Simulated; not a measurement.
# Ta: energy landscapes, part 2 of 2

Aim: for Ta, get the zone-centre phonons and freeze in mode 4 at growing amplitude.

DFT PBEsol, scalar-relativistic, plane waves, PAW. The steps go on from the part before.

### Step 8. At x = 0.030 Å

The input, input.yaml:

```yaml
crystal:
  lattice:
    - [-1.65128, 1.65128, 1.65128]
    - [1.65128, -1.65128, 1.65128]
    - [3.30256, 3.30256, 0.0]
  atoms:
    - { symbol: Ta, position: [0.0064232606, -0.0064232606, 0.0] }
    - { symbol: Ta, position: [0.4935767394, 0.5064232606, 0.5] }
basis:
  ecutwfc: 420
kpoints:
  mp_grid: { grid: [18, 18, 10] }
hamiltonian:
  xc: pbesol
scf:
  occupations: { method: gaussian, width: 0.15 }
output:
  forces: true
  stress: true
  eigenvalues: true
  write_density: true
  write_potential: true
  elf: true
  volumetric_format: npy
```

Command:

```
dft run input.yaml --threads 2 --pin off --max-ram 5120MiB --backend cpu --events-out ev --progress --plain --runs-dir out
```

What it wrote, cut to the lines that bear on the results:

```text
Warning: RAYON_NUM_THREADS=2 ignored (pool sized by the plan → 2); use --threads N
[...]
Pseudopotentials: kind: paw
Pseudopotential: Ta, paw, valence charge 13, recommended cutoff 420 eV (normal), Ta.paw
Functional definition: PBEsol
[...]
Crystal: 2 atoms, lattice volume = 36.021 Å³
Basis set: ecut = 420 eV, 709 PW (Γ), exchange–correlation on 40×40×64 points (8 copies of the dense FFT grid, shifted against one another)
Bands: 17, of which v1, the nominal top of the filled ones, is band 13 counted from 1 (12 counted from 0)
Symmetry: 8 space group operations
Space group: Cmcm (ITA 63), of the structure as read, at distance tolerance 3.3e-5 Å
k-points: 546 of 3240
[...]
SCF iter   1: F=—  HF=-19612.999445 eV  |F-HF|=—  |Δ(HF+E_count)|=         —  Δρ=2.23e-3  dr2=4.87e-4  ethr=1.77e-3  ⟨swp⟩=5.0  Hψ=40373  notcnv=0
[...]
SCF iter   6: F=-19612.999831 eV  HF=-19612.999831 eV  |F-HF|=4.22e-10  |Δ(HF+E_count)|=   1.04e-7  Δρ=1.23e-6  dr2=5.22e-10  ethr=3.85e-10  ⟨swp⟩=8.5  Hψ=55269  notcnv=0
[...]
SCF converged after 6 iterations
Free energy (F): -19612.999831 eV
[...]
E sigma→0 (E₀):  -19612.985175 eV
Entropy (-TS):   -0.029312 eV (-14.656 meV/atom)
Fermi energy:    18.480425 eV
[...]
--- Forces (eV/Å), atoms counted from 1 ---
  atom   1  Ta     0.11602250    -0.11602250     0.00000000
  atom   2  Ta    -0.11602250     0.11602250     0.00000000
[...]
--- Stress (GPa, compression-positive) ---
       -3.859472       0.119743       0.000000
        0.119743      -3.859472       0.000000
        0.000000       0.000000      -3.855069
  P = ⅓ Tr σ = -3.8580 GPa (-38.580 kbar)
--- Band table (eV; the first three rows and the last of 546) ---
  k-point 0: bands = ["-48.5700", "-48.4534", "-15.6957", "-14.8928", "-14.5205", "-14.5125", "-14.5115", "-14.5114", "10.5630", "14.0878", "16.9221", "19.1873", "19.2018", "19.2019", "20.0841", "22.3365", "22.4495"]
[...]
```

It took 12 s on 2 threads of Intel Xeon Platinum 8259CL at 2.50GHz (Skylake/Cascade Lake), shared host; peak memory 0.58 GiB.

Axes a, b and c in the maps are those of this run's conventional cell (a, b, c = 3.303, 4.671, 4.671 Å).

Density in a lattice plane of the grid's cell (edges 3.30 and 4.67 Å, at 0.006 of the third edge), which holds Ta.

Ten even steps from ' ' (0.22 e/Å³) to '@' (4.33 e/Å³):
```
@@@@@@**::              ::**@@@@
@@@@##==..              ..==##@@
++==--..                  ..--==
......                      ....
                                
            ..........          
          ..--==++==--..        
        ..==##%%@@%%##==..      
        ::**@@@@@@@@@@**::      
        --##@@@@##@@@@##--      
        ::**@@@@@@@@@@**::      
        ..==##%%@@%%##==..      
          ..--==++==--..        
            ..........          
                                
......                      ....
++==--..                  ..--==
@@@@##==..              ..==##@@
@@@@@@**::              ::**@@@@
##@@@@##--              --##@@@@
```
Columns run along the first of these edges and rows up along the second, over one cell in 16 and 20 even steps from the bottom left corner. Atoms in the plane (fractional): Ta at (0.00, 0.00), Ta at (0.50, 0.50).

ELF in the same plane.

Ten even steps from ' ' (0.01) to '@' (0.71):
```
--++@@@@**::::==**==::::**@@@@++
%%@@@@%%==::--++**++--::==%%@@@@
@@@@##++----==******==----++##@@
++==------====++++++====------==
::::----==----::::::----==----::
++++====------==++==------====++
****==----++##@@@@@@##++----==**
**++--::==%%@@@@%%@@@@%%==::--++
**==::::**@@@@++--++@@@@**::::==
++==::::**@@##::  ::##@@**::::==
**==::::**@@@@++--++@@@@**::::==
**++--::==%%@@@@%%@@@@%%==::--++
****==----++##@@@@@@##++----==**
++++====------==++==------====++
::::----==----::::::----==----::
++==------====++++++====------==
@@@@##++----==******==----++##@@
%%@@@@%%==::--++**++--::==%%@@@@
--++@@@@**::::==**==::::**@@@@++
  ::##@@**::::==++==::::**@@##::
```
Columns run along the first of these edges and rows up along the second, over one cell in 16 and 20 even steps from the bottom left corner. Atoms in the plane (fractional): Ta at (0.00, 0.00), Ta at (0.50, 0.50).

Both are smooth fields of the valence electrons: close to the nuclei they are not physical.

The highest ELF values outside the cores: 0.56 between the atoms, 1.8 Å from Ta.

### Step 9. Point x = 0.105 Å

The input, input.yaml:

```yaml
crystal:
  lattice:
    - [-1.65128, 1.65128, 1.65128]
    - [1.65128, -1.65128, 1.65128]
    - [3.30256, 3.30256, 0.0]
  atoms:
    - { symbol: Ta, position: [0.022481412, -0.022481412, 0.0] }
    - { symbol: Ta, position: [0.477518588, 0.522481412, 0.5] }
basis:
  ecutwfc: 420
kpoints:
  mp_grid: { grid: [18, 18, 10] }
hamiltonian:
  xc: pbesol
scf:
  occupations: { method: gaussian, width: 0.15 }
output:
  forces: true
  stress: true
  eigenvalues: true
```

Command:

```
dft run input.yaml --threads 2 --pin off --max-ram 5120MiB --backend cpu --events-out ev --progress --plain --runs-dir out
```

What it wrote, cut to the lines that bear on the results:

```text
Warning: RAYON_NUM_THREADS=2 ignored (pool sized by the plan → 2); use --threads N
[...]
[... 3 set-up lines as earlier in the session ...]
[...]
Crystal: 2 atoms, lattice volume = 36.021 Å³
Basis set: ecut = 420 eV, 709 PW (Γ), exchange–correlation on 40×40×64 points (8 copies of the dense FFT grid, shifted against one another)
Bands: 17, of which v1, the nominal top of the filled ones, is band 13 counted from 1 (12 counted from 0)
[... 2 set-up lines as earlier in the session ...]
k-points: 546 of 3240
[...]
SCF iter   1: F=—  HF=-19612.945293 eV  |F-HF|=—  |Δ(HF+E_count)|=         —  Δρ=2.61e-3  dr2=1.03e-3  ethr=1.77e-3  ⟨swp⟩=5.0  Hψ=40356  notcnv=0
[...]
SCF iter   6: F=-19612.945410 eV  HF=-19612.945410 eV  |F-HF|=1.68e-9  |Δ(HF+E_count)|=   5.78e-8  Δρ=3.38e-6  dr2=2.16e-9  ethr=3.85e-10  ⟨swp⟩=4.5  Hψ=34801  notcnv=0
[...]
SCF converged after 6 iterations
Free energy (F): -19612.945410 eV
[...]
E sigma→0 (E₀):  -19612.929763 eV
Entropy (-TS):   -0.031294 eV (-15.647 meV/atom)
Fermi energy:    18.547433 eV
[...]
--- Forces (eV/Å), atoms counted from 1 ---
  atom   1  Ta     0.38749709    -0.38749709     0.00000000
  atom   2  Ta    -0.38749709     0.38749709     0.00000000
[...]
--- Stress (GPa, compression-positive) ---
       -3.292287       0.064071      -0.000000
        0.064071      -3.292287      -0.000000
        0.000000       0.000000      -3.276971
  P = ⅓ Tr σ = -3.2872 GPa (-32.872 kbar)
--- Band table (eV; the first three rows and the last of 546) ---
  k-point 0: bands = ["-48.5664", "-48.4501", "-15.6897", "-14.8827", "-14.5295", "-14.5179", "-14.5065", "-14.5012", "10.5637", "14.0888", "16.9524", "19.1244", "19.2957", "19.2964", "20.0897", "22.2519", "22.3031"]
[...]
```

Wall time 9.2 s (2 threads of Intel Xeon Platinum 8259CL at 2.50GHz (Skylake/Cascade Lake), shared host); peak memory 0.58 GiB.

### Step 10. At x = 0.075 Å

input.yaml: that of step 9 with these lines changed.

```diff
@@ -6,4 +6,4 @@
   atoms:
-    - { symbol: Ta, position: [0.022481412, -0.022481412, 0.0] }
-    - { symbol: Ta, position: [0.477518588, 0.522481412, 0.5] }
+    - { symbol: Ta, position: [0.0160581514, -0.0160581514, 0.0] }
+    - { symbol: Ta, position: [0.4839418486, 0.5160581514, 0.5] }
 basis:
```

Command:

```
dft run input.yaml --threads 2 --pin off --max-ram 5120MiB --backend cpu --events-out ev --progress --plain --runs-dir out
```

What it wrote, cut to the lines that bear on the results:

```text
Warning: RAYON_NUM_THREADS=2 ignored (pool sized by the plan → 2); use --threads N
[...]
[... 3 set-up lines as earlier in the session ...]
[...]
Crystal: 2 atoms, lattice volume = 36.021 Å³
Basis set: ecut = 420 eV, 709 PW (Γ), exchange–correlation on 40×40×64 points (8 copies of the dense FFT grid, shifted against one another)
Bands: 17, of which v1, the nominal top of the filled ones, is band 13 counted from 1 (12 counted from 0)
[... 2 set-up lines as earlier in the session ...]
k-points: 546 of 3240
[...]
SCF iter   1: F=—  HF=-19612.973849 eV  |F-HF|=—  |Δ(HF+E_count)|=         —  Δρ=2.38e-3  dr2=6.90e-4  ethr=1.77e-3  ⟨swp⟩=5.0  Hψ=40411  notcnv=0
[...]
SCF iter   6: F=-19612.974094 eV  HF=-19612.974094 eV  |F-HF|=1.95e-9  |Δ(HF+E_count)|=   8.63e-8  Δρ=3.76e-6  dr2=2.52e-9  ethr=3.85e-10  ⟨swp⟩=4.6  Hψ=35172  notcnv=0
[...]
SCF converged after 6 iterations
Free energy (F): -19612.974094 eV
[...]
E sigma→0 (E₀):  -19612.958860 eV
Entropy (-TS):   -0.030466 eV (-15.233 meV/atom)
Fermi energy:    18.513150 eV
[...]
--- Forces (eV/Å), atoms counted from 1 ---
  atom   1  Ta     0.28632846    -0.28632846     0.00000000
  atom   2  Ta    -0.28632846     0.28632846     0.00000000
[...]
--- Stress (GPa, compression-positive) ---
       -3.616043       0.070151      -0.000000
        0.070151      -3.616043      -0.000000
        0.000000       0.000000      -3.559447
  P = ⅓ Tr σ = -3.5972 GPa (-35.972 kbar)
--- Band table (eV; the first three rows and the last of 546) ---
  k-point 0: bands = ["-48.5680", "-48.4516", "-15.6926", "-14.8878", "-14.5246", "-14.5148", "-14.5089", "-14.5064", "10.5633", "14.0883", "16.9363", "19.1577", "19.2462", "19.2468", "20.0866", "22.2964", "22.3798"]
[...]
```

It took 8.4 s on 2 threads of Intel Xeon Platinum 8259CL at 2.50GHz (Skylake/Cascade Lake), shared host; peak memory 0.57 GiB.

### Step 11. At x = 0.045 Å

input.yaml: that of step 10 with these lines changed.

```diff
@@ -6,4 +6,4 @@
   atoms:
-    - { symbol: Ta, position: [0.0160581514, -0.0160581514, 0.0] }
-    - { symbol: Ta, position: [0.4839418486, 0.5160581514, 0.5] }
+    - { symbol: Ta, position: [0.0096348909, -0.0096348909, 0.0] }
+    - { symbol: Ta, position: [0.4903651091, 0.5096348909, 0.5] }
 basis:
```

Command:

```
dft run input.yaml --threads 2 --pin off --max-ram 5120MiB --backend cpu --events-out ev --progress --plain --runs-dir out
```

What it wrote, cut to the lines that bear on the results:

```text
[...]
SCF converged after 6 iterations
Free energy (F): -19612.993677 eV
[...]
E sigma→0 (E₀):  -19612.978897 eV
Entropy (-TS):   -0.029560 eV (-14.780 meV/atom)
Fermi energy:    18.488537 eV
[...]
--- Forces (eV/Å), atoms counted from 1 ---
  atom   1  Ta     0.17398850    -0.17398850     0.00000000
  atom   2  Ta    -0.17398850     0.17398850     0.00000000
[...]
--- Stress (GPa, compression-positive) ---
       -3.810511       0.101608      -0.000000
        0.101608      -3.810511      -0.000000
        0.000000       0.000000      -3.776955
  P = ⅓ Tr σ = -3.7993 GPa (-37.993 kbar)
--- Band table (eV; the first three rows and the last of 546) ---
  k-point 0: bands = ["-48.5695", "-48.4529", "-15.6949", "-14.8915", "-14.5214", "-14.5129", "-14.5108", "-14.5102", "10.5631", "14.0880", "16.9255", "19.1803", "19.2124", "19.2128", "20.0847", "22.3269", "22.4326"]
[...]
```

Run time: 8.2 s. Hardware: 2 threads of Intel Xeon Platinum 8259CL at 2.50GHz (Skylake/Cascade Lake), shared host; peak memory 0.57 GiB.

### Step 12. x = 0.015 Å

input.yaml: that of step 11 with these lines changed.

```diff
@@ -6,4 +6,4 @@
   atoms:
-    - { symbol: Ta, position: [0.0096348909, -0.0096348909, 0.0] }
-    - { symbol: Ta, position: [0.4903651091, 0.5096348909, 0.5] }
+    - { symbol: Ta, position: [0.0032116303, -0.0032116303, 0.0] }
+    - { symbol: Ta, position: [0.4967883697, 0.5032116303, 0.5] }
 basis:
```

Command:

```
dft run input.yaml --threads 2 --pin off --max-ram 5120MiB --backend cpu --events-out ev --progress --plain --runs-dir out
```

What it wrote, cut to the lines that bear on the results:

```text
[...]
SCF converged after 6 iterations
Free energy (F): -19613.003521 eV
[...]
E sigma→0 (E₀):  -19612.988922 eV
Entropy (-TS):   -0.029197 eV (-14.598 meV/atom)
Fermi energy:    18.475452 eV
[...]
--- Forces (eV/Å), atoms counted from 1 ---
  atom   1  Ta     0.05794972    -0.05794972     0.00000000
  atom   2  Ta    -0.05794972     0.05794972     0.00000000
[...]
--- Stress (GPa, compression-positive) ---
       -3.884318       0.134029       0.000000
        0.134029      -3.884318       0.000000
       -0.000000      -0.000000      -3.905442
  P = ⅓ Tr σ = -3.8914 GPa (-38.914 kbar)
--- Band table (eV; the first three rows and the last of 546) ---
  k-point 0: bands = ["-48.5704", "-48.4538", "-15.6962", "-14.8936", "-14.5200", "-14.5123", "-14.5123", "-14.5118", "10.5630", "14.0877", "16.9200", "19.1915", "19.1952", "19.1954", "20.0837", "22.3423", "22.4596"]
[...]
```

Run time: 7.8 s. Hardware: 2 threads of Intel Xeon Platinum 8259CL at 2.50GHz (Skylake/Cascade Lake), shared host; peak memory 0.57 GiB.

### Step 13. Results of the scan

All points in order; energies are free energies above the reference cell:

| x (Å) | ΔE (meV/cell) | force along the mode (eV/Å) | pressure (GPa) |
| --- | --- | --- | --- |
| -0.120 | 76.8 | 1.225 | -3.1 |
| -0.060 | 19.7 | 0.654 | -3.7 |
| 0.000 | 0.0 | 0.000 | -3.9 |
| 0.015 | 1.2 | -0.164 | -3.9 |
| 0.030 | 4.9 | -0.328 | -3.9 |
| 0.045 | 11.1 | -0.492 | -3.8 |
| 0.075 | 30.7 | -0.810 | -3.6 |
| 0.090 | 43.9 | -0.958 | -3.5 |
| 0.105 | 59.3 | -1.096 | -3.3 |

Not run, since symmetry makes them alike: 0.120 repeats -0.120, -0.090 repeats 0.090, 0.060 repeats -0.060, -0.030 repeats 0.030. Energy, pressure and gap are the same there.

### Step 14. Summary of results

The summary covers parts 1 to 2.

| quantity | value |
| --- | --- |
| modes | 6 from 0 to 143 cm⁻¹ |
| harmonic wavenumber of the mode (freezing in a mode) | 91 cm⁻¹ |
| the same from the force at an amplitude of 0.015 Å (freezing in a mode) | 91 cm⁻¹ |

**Reading.** Normal modes: the cell is stable against its own zone-centre modes, which says nothing of other wave vectors. Freezing in a mode: the force at the smallest amplitude gives 91 cm⁻¹ against 91 cm⁻¹ from the phonon run, so the curve is close to a parabola there. No sampled point lies below the undisturbed cell. Spin-orbit coupling is left out for Ta.
